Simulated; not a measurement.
**BGeH₅S: reading failed and doubtful runs**

Aim: try 3 inputs for BGeH₅S as typed, read how each ends, and find what has to change.

Program: an electronic-structure code, Gaussian basis. Level of theory: the settings change from run to run. These are calculated values, not measurements.

**1. The geometry**

The structure was relaxed beforehand with PBE0-D4 in a triple-zeta def2 set.

SMILES `B[S][GeH3]`, 8 atoms, charge 0, spin multiplicity 1.

Atoms are counted from 1 here; the program's logs count them from 0.

Bond lengths: B1–S2 1.769 Å, B1–H4 1.195 Å, B1–H5 1.193 Å, S2–Ge3 2.241 Å, Ge3–H6 1.533 Å, Ge3–H7 1.534 Å, Ge3–H8 1.533 Å. Angles: S2–B1–H4 121.9°, S2–B1–H5 116.5°, H4–B1–H5 121.6°, B1–S2–Ge3 101.0°, S2–Ge3–H6 108.8°, S2–Ge3–H7 106.5°, S2–Ge3–H8 108.8°, H6–Ge3–H7 110.8°, H6–Ge3–H8 110.9°, H7–Ge3–H8 110.8°.

**2. Attempt 1**

Input file in.yaml:

```yaml
crystal:
  periodic: [false, false, false]
  atoms:
    - {symbol: B, position_ang: [-0.825825, 1.149883, -1.024934]}
    - {symbol: S, position_ang: [0.845756, 0.575329, -0.946474]}
    - {symbol: Ge, position_ang: [0.713972, -0.888158, 0.746125]}
    - {symbol: H, position_ang: [-1.668223, 0.743809, -0.281618]}
    - {symbol: H, position_ang: [-1.069857, 1.965751, -1.860251]}
    - {symbol: H, position_ang: [0.270407, -0.143203, 2.010906]}
    - {symbol: H, position_ang: [2.119506, -1.477088, 0.924426]}
    - {symbol: h, position_ang: [-0.293435, -1.983324, 0.375921]}
basis:
  gaussian: {orbitals: aug-pcseg-2}
magnetization: {spin_polarized: true, initial_magnetization: 0}
hamiltonian: {xc: {name: wB97X}}
```

Launch:

```
$ dft run in.yaml --threads 2 --pin off --events-out ev --progress --plain --max-ram 4352MiB
```

Log:

```text
Error: YAML parse error: error: line 11 column 16: `h` is not an element symbol (H … Og, case-exact)
  --> <input>:11:16
   |
 9 |     - {symbol: H, position_ang: [0.270407, -0.143203, 2.010906]}
10 |     - {symbol: H, position_ang: [2.119506, -1.477088, 0.924426]}
11 |     - {symbol: h, position_ang: [-0.293435, -1.983324, 0.375921]}
   |                ^ `h` is not an element symbol (H … Og, case-exact)
12 | basis:
13 |   gaussian: {orbitals: aug-pcseg-2}
   |
```

Run time: 0.05 s. Hardware: 2 threads of Arm Neoverse V1, shared host.

Diagnosis: Refused before any calculation. An element symbol is wrong. Cure: correct the symbol.

**3. Attempt 2**

Input file in.yaml:

```yaml
crystal:
  periodic: [true, true, true]
  atoms:
    - {symbol: B, position_ang: [-0.859238, 1.137038, -1.051980]}
    - {symbol: S, position_ang: [0.872988, 0.563031, -0.959810]}
    - {symbol: Ge, position_ang: [0.771562, -0.888764, 0.798649]}
    - {symbol: H, position_ang: [-1.625826, 0.775973, -0.250173]}
    - {symbol: H, position_ang: [-1.043423, 1.938860, -1.879479]}
    - {symbol: H, position_ang: [0.257511, -0.095764, 1.985257]}
    - {symbol: H, position_ang: [2.126189, -1.447735, 0.868293]}
    - {symbol: H, position_ang: [-0.280011, -1.995877, 0.349614]}
basis:
  gaussian: {orbitals: def2-SVP}
hamiltonian: {xc: {name: BHLYP}, dispersion: d3bjatm}
output: {forces: true}
```

The command is unchanged.

Log:

```text
Error: YAML parse error: error: line 2 column 3: crystal: missing field `lattice` (a structure is typed as `lattice` and `atoms`, a molecule's as `atoms` in Å alone, or read from a run's directory, `checkpoint`)
 --> <input>:2:3
  |
1 | crystal:
2 |   periodic: [true, true, true]
  |   ^ crystal: missing field `lattice` (a structure is typed as `lattice` and `atoms`, a molecule's as `atoms` in Å alone, or read from a run's directory, `checkpoint`)
3 |   atoms:
4 |     - {symbol: B, position_ang: [-0.859238, 1.137038, -1.051980]}
  |
```

It took 0.05 s on 2 threads of Arm Neoverse V1, shared host.

What is wrong: The program refused the input. The molecule is marked periodic without a cell. Its coordinates are also moved off the relaxed structure. Fix: set periodic to false, or give a lattice.

**4. Attempt 3**

Input file in.yaml:

```yaml
crystal:
  periodic: [false, false, false]
  atoms:
    - {symbol: B, position_ang: [-0.825825, 1.149883, -1.024934]}
    - {symbol: S, position_ang: [0.845756, 0.575329, -0.946474]}
    - {symbol: Ge, position_ang: [0.713972, -0.888158, 0.746125]}
    - {symbol: H, position_ang: [-1.668223, 0.743809, -0.281618]}
    - {symbol: H, position_ang: [-1.069857, 1.965751, -1.860251]}
    - {symbol: H, position_ang: [0.270407, -0.143203, 2.010906]}
    - {symbol: H, position_ang: [2.119506, -1.477088, 0.924426]}
    - {symbol: H, position_ang: [-0.293435, -1.983324, 0.375921]}
basis:
  gaussian: {orbitals: cc-pVTZ-rifit, fitting: {mean_field: def2-universal-jkfit}}
total_charge: -1
magnetization: {spin_polarized: true, initial_magnetization: 1}
hamiltonian: {xc: {name: SVWN5}}
output: {forces: true}
```

Launched as before.

Log, cut to the lines that bear on the results:

```text
Functional definition: SVWN5
  name "SVWN5"
  cite "Dirac, Proc. Camb. Phil. Soc. 26, 376 (1930) doi:10.1017/S0305004100016108"
  cite "Slater, Phys. Rev. 81, 385 (1951) doi:10.1103/PhysRev.81.385"
  cite "Vosko, Wilk & Nusair, Can. J. Phys. 58, 1200 (1980) doi:10.1139/p80-159"
[...]
559 factors; integrals over basis functions are off by at most 5.2e1 eV
[...]
mean field -56568.23974364 eV, -2078.8444672486 hartree, gradient 5.5e-6 eV, S^2 0.752254; 5 other end points of the search recorded, 0 dependent functions left out
[...]
reference -56568.23976249 eV, -2078.8444679416 hartree; 30, 29 occupied and 489, 490 virtual orbitals, 559 factors
Total energy: -56568.23976249 eV, -2078.8444679416 hartree
Atom 0 at    -0.825825     1.149883    -1.024934 Å, force    -0.848253     0.157583     0.111408 eV/Å
Atom 1 at     0.845756     0.575329    -0.946474 Å, force     0.918524    -2.025204     1.962271 eV/Å
Atom 2 at     0.713972    -0.888158     0.746125 Å, force     0.316702     3.261338    -3.772657 eV/Å
Atom 3 at    -1.668223     0.743809    -0.281618 Å, force    -0.006344    -0.032102     0.037791 eV/Å
Atom 4 at    -1.069857     1.965751    -1.860251 Å, force     0.086980    -0.145020     0.135365 eV/Å
Atom 5 at     0.270407    -0.143203     2.010906 Å, force    -0.367809    -0.067423     0.869004 eV/Å
Atom 6 at     2.119506    -1.477088     0.924426 Å, force     0.461976    -0.452022     0.349848 eV/Å
Atom 7 at    -0.293435    -1.983324     0.375921 Å, force    -0.561775    -0.697150     0.306970 eV/Å
Dipole moment:     0.675355    -0.766616     0.633264 e Å
```

Run time: 17 s. Hardware: 2 threads of Arm Neoverse V1, shared host; peak memory 1.2 GiB.

Diagnosis: It ended without an error, which proves nothing about the input. The set cc-pVTZ-rifit is made for fitting, not for orbitals. It also asks for charge -1 and multiplicity 2, another species or state than the molecule above. Its energy is that of an unsuitable basis. Fix: name an orbital basis such as cc-pVTZ, and keep the fitting set for the fitting key, and set charge and spin to those of the species named.

**5. Summary**

```tsv
attempt	level	ended	cause	time
1	wB97X/aug-pcseg-2	refused	an element symbol is wrong	0.05 s
2	BHLYP/def2-SVP	refused	the molecule is marked periodic without a cell	0.05 s
3	SVWN5/cc-pVTZ-rifit	converged	the set cc-pVTZ-rifit is made for fitting, not for orbitals	17 s
```

2 refused, 1 converged. A refusal costs next to no computing time. The dangerous case is the input that converges on a wrong geometry, charge, spin, basis or grid: often only a look at the input shows it.
